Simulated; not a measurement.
**GeSb2Te4: a Ge vacancy**

Aim: put a Ge vacancy into a supercell of GeSb2Te4, relax it, and see where its spin, its levels and any extra charge sit.

Computed with an electronic-structure code (DFT PBE, scalar-relativistic, plane waves, PAW, unless a step's input says otherwise).

### 1 Starting point

Symmetry: I-4m2, No. 119, tetragonal system. The conventional cell has a = 6.119 Å, b = 6.119 Å, c = 12.103 Å, α = 90.00°, β = 90.00°, γ = 90.00°. Ge (site symmetry -4m2) is surrounded by 6 Te at 3.00 to 3.06 Å. Around Sb (site symmetry -4m2) lie 6 Te at 3.05 to 3.06 Å. Around Te (site symmetry 2mm) lie 3 Sb at 3.05 to 3.06 Å and 2 Ge at 3.06 Å. Te (site symmetry 2mm) is surrounded by 1 Ge at 3.00 Å and 3 Sb at 3.05 to 3.06 Å.

Coordinates:

```
CELL_PARAMETERS angstrom
12.23830 0.00000 0.00000
0.00000 12.23830 0.00000
-6.11915 -6.11915 12.10283
ATOMIC_POSITIONS crystal
Ge 0.00000 0.00000 0.00000
Ge 0.00000 0.00000 0.50000
Ge 0.50000 0.00000 0.50000
Ge 0.50000 0.00000 0.00000
Ge 0.00000 0.50000 0.50000
Ge 0.00000 0.50000 0.00000
Ge 0.50000 0.50000 0.00000
Ge 0.50000 0.50000 0.50000
Sb 0.25000 0.25000 0.50000
Sb 0.25000 0.25000 0.00000
Sb 0.75000 0.25000 0.00000
Sb 0.75000 0.25000 0.50000
Sb 0.25000 0.75000 0.00000
Sb 0.25000 0.75000 0.50000
Sb 0.75000 0.75000 0.50000
Sb 0.75000 0.75000 0.00000
Sb 0.37500 0.12500 0.25000
Sb 0.37500 0.12500 0.75000
Sb 0.87500 0.12500 0.75000
Sb 0.87500 0.12500 0.25000
Sb 0.37500 0.62500 0.75000
Sb 0.37500 0.62500 0.25000
Sb 0.87500 0.62500 0.25000
Sb 0.87500 0.62500 0.75000
Te 0.00081 0.25081 0.00162
Te 0.00081 0.25081 0.50162
Te 0.50081 0.25081 0.50162
Te 0.50081 0.25081 0.00162
Te 0.00081 0.75081 0.50162
Te 0.00081 0.75081 0.00162
Te 0.50081 0.75081 0.00162
Te 0.50081 0.75081 0.50162
Te 0.12408 0.12408 0.24816
Te 0.12408 0.12408 0.74816
Te 0.62408 0.12408 0.74816
Te 0.62408 0.12408 0.24816
Te 0.12408 0.62408 0.74816
Te 0.12408 0.62408 0.24816
Te 0.62408 0.62408 0.24816
Te 0.62408 0.62408 0.74816
Te 0.24919 0.49919 0.49838
Te 0.24919 0.49919 0.99838
Te 0.74919 0.49919 0.99838
Te 0.74919 0.49919 0.49838
Te 0.24919 0.99919 0.99838
Te 0.24919 0.99919 0.49838
Te 0.74919 0.99919 0.49838
Te 0.74919 0.99919 0.99838
Te 0.37592 0.37592 0.75184
Te 0.37592 0.37592 0.25184
Te 0.87592 0.37592 0.25184
Te 0.87592 0.37592 0.75184
Te 0.37592 0.87592 0.25184
Te 0.37592 0.87592 0.75184
Te 0.87592 0.87592 0.75184
Te 0.87592 0.87592 0.25184
```

The runs take a perfect supercell of 56 atoms; the defect goes to fractional position (0.000, 0.000, 0.000).

### 2 The perfect supercell

Contents of input.yaml:

```yaml
crystal:
  lattice:
    - [12.2383, 0.0, 0.0]
    - [0.0, 12.2383, 0.0]
    - [-6.11915, -6.11915, 12.10283]
  atoms:
    - { symbol: Ge, position: [0.0, 0.0, 0.0] }
    - { symbol: Ge, position: [0.0, 0.0, 0.5] }
    - { symbol: Ge, position: [0.5, 0.0, 0.5] }
    - { symbol: Ge, position: [0.5, 0.0, 0.0] }
    - { symbol: Ge, position: [0.0, 0.5, 0.5] }
    - { symbol: Ge, position: [0.0, 0.5, 0.0] }
    - { symbol: Ge, position: [0.5, 0.5, 0.0] }
    - { symbol: Ge, position: [0.5, 0.5, 0.5] }
    - { symbol: Sb, position: [0.25, 0.25, 0.5] }
    - { symbol: Sb, position: [0.25, 0.25, 0.0] }
    - { symbol: Sb, position: [0.75, 0.25, 0.0] }
    - { symbol: Sb, position: [0.75, 0.25, 0.5] }
    - { symbol: Sb, position: [0.25, 0.75, 0.0] }
    - { symbol: Sb, position: [0.25, 0.75, 0.5] }
    - { symbol: Sb, position: [0.75, 0.75, 0.5] }
    - { symbol: Sb, position: [0.75, 0.75, 0.0] }
    - { symbol: Sb, position: [0.375, 0.125, 0.25] }
    - { symbol: Sb, position: [0.375, 0.125, 0.75] }
    - { symbol: Sb, position: [0.875, 0.125, 0.75] }
    - { symbol: Sb, position: [0.875, 0.125, 0.25] }
    - { symbol: Sb, position: [0.375, 0.625, 0.75] }
    - { symbol: Sb, position: [0.375, 0.625, 0.25] }
    - { symbol: Sb, position: [0.875, 0.625, 0.25] }
    - { symbol: Sb, position: [0.875, 0.625, 0.75] }
    - { symbol: Te, position: [0.00081, 0.25081, 0.00162] }
    - { symbol: Te, position: [0.00081, 0.25081, 0.50162] }
    - { symbol: Te, position: [0.50081, 0.25081, 0.50162] }
    - { symbol: Te, position: [0.50081, 0.25081, 0.00162] }
    - { symbol: Te, position: [0.00081, 0.75081, 0.50162] }
    - { symbol: Te, position: [0.00081, 0.75081, 0.00162] }
    - { symbol: Te, position: [0.50081, 0.75081, 0.00162] }
    - { symbol: Te, position: [0.50081, 0.75081, 0.50162] }
    - { symbol: Te, position: [0.124081, 0.124081, 0.248162] }
    - { symbol: Te, position: [0.124081, 0.124081, 0.748162] }
    - { symbol: Te, position: [0.624081, 0.124081, 0.748162] }
    - { symbol: Te, position: [0.624081, 0.124081, 0.248162] }
    - { symbol: Te, position: [0.124081, 0.624081, 0.748162] }
    - { symbol: Te, position: [0.124081, 0.624081, 0.248162] }
    - { symbol: Te, position: [0.624081, 0.624081, 0.248162] }
    - { symbol: Te, position: [0.624081, 0.624081, 0.748162] }
    - { symbol: Te, position: [0.24919, 0.49919, 0.49838] }
    - { symbol: Te, position: [0.24919, 0.49919, 0.99838] }
    - { symbol: Te, position: [0.74919, 0.49919, 0.99838] }
    - { symbol: Te, position: [0.74919, 0.49919, 0.49838] }
    - { symbol: Te, position: [0.24919, 0.99919, 0.99838] }
    - { symbol: Te, position: [0.24919, 0.99919, 0.49838] }
    - { symbol: Te, position: [0.74919, 0.99919, 0.49838] }
    - { symbol: Te, position: [0.74919, 0.99919, 0.99838] }
    - { symbol: Te, position: [0.375919, 0.375919, 0.751838] }
    - { symbol: Te, position: [0.375919, 0.375919, 0.251838] }
    - { symbol: Te, position: [0.875919, 0.375919, 0.251838] }
    - { symbol: Te, position: [0.875919, 0.375919, 0.751838] }
    - { symbol: Te, position: [0.375919, 0.875919, 0.251838] }
    - { symbol: Te, position: [0.375919, 0.875919, 0.751838] }
    - { symbol: Te, position: [0.875919, 0.875919, 0.751838] }
    - { symbol: Te, position: [0.875919, 0.875919, 0.251838] }
basis:
  ecutwfc: 420
  fft_grid_basis: typed
kpoints:
  mp_grid: { grid: [1, 1, 1] }
hamiltonian:
  xc: pbe
  pseudopotentials: { kind: paw }
scf:
  occupations: { method: gaussian, width: 0.05 }
output:
  forces: true
  stress: false
  eigenvalues: true
  bader: false
  write_density: true
  volumetric_format: npy
```

Run with:

```console
dft run input.yaml --threads 8 --pin off --max-ram 16384MiB --backend cpu --events-out ev --progress --plain --runs-dir out
```

Output (excerpt; [...] marks lines left out):

```text
Warning: RAYON_NUM_THREADS=8 ignored (pool sized by the plan → 8); use --threads N
[...]
Pseudopotentials: kind: paw
Pseudopotential: Ge, paw, valence charge 14, recommended cutoff 420 eV (normal), Ge.paw
Pseudopotential: Sb, paw, valence charge 15, recommended cutoff 420 eV (normal), Sb.paw
Pseudopotential: Te, paw, valence charge 16, recommended cutoff 420 eV (normal), Te.paw
Functional definition: PBE
[...]
Crystal: 56 atoms, lattice volume = 1812.713 Å³
Basis set: ecut = 420 eV, 35385 PW (Γ), exchange–correlation on 180×180×200 points (8 copies of the dense FFT grid, shifted against one another)
Bands: 519, of which v1, the nominal top of the filled ones, is band 432 counted from 1 (431 counted from 0)
[...]
SCF converged after 12 iterations
Free energy (F): -361455.162967 eV
[...]
E sigma→0 (E₀):  -361455.108499 eV
Entropy (-TS):   -0.108936 eV (-1.945 meV/atom)
Fermi energy:    8.187073 eV
[...]
--- Forces (eV/Å), atoms counted from 1 ---
  atom   1  Ge    -0.00000000    -0.00000000     0.00000000
  atom   2  Ge    -0.00000000    -0.00000000     0.00000000
  atom   3  Ge     0.00000000    -0.00000000     0.00000000
  atom   4  Ge     0.00000000    -0.00000000     0.00000000
  atom   5  Ge     0.00000000    -0.00000000     0.00000000
  atom   6  Ge     0.00000000    -0.00000000     0.00000000
  atom   7  Ge     0.00000000    -0.00000000     0.00000000
  atom   8  Ge     0.00000000     0.00000000     0.00000000
[...]
--- Band table (eV) ---
[...]
```

It took 25 s on 8 threads of Arm Neoverse V1, shared host; peak memory 2.8 GiB.

(Continued in part 2 of 4.)
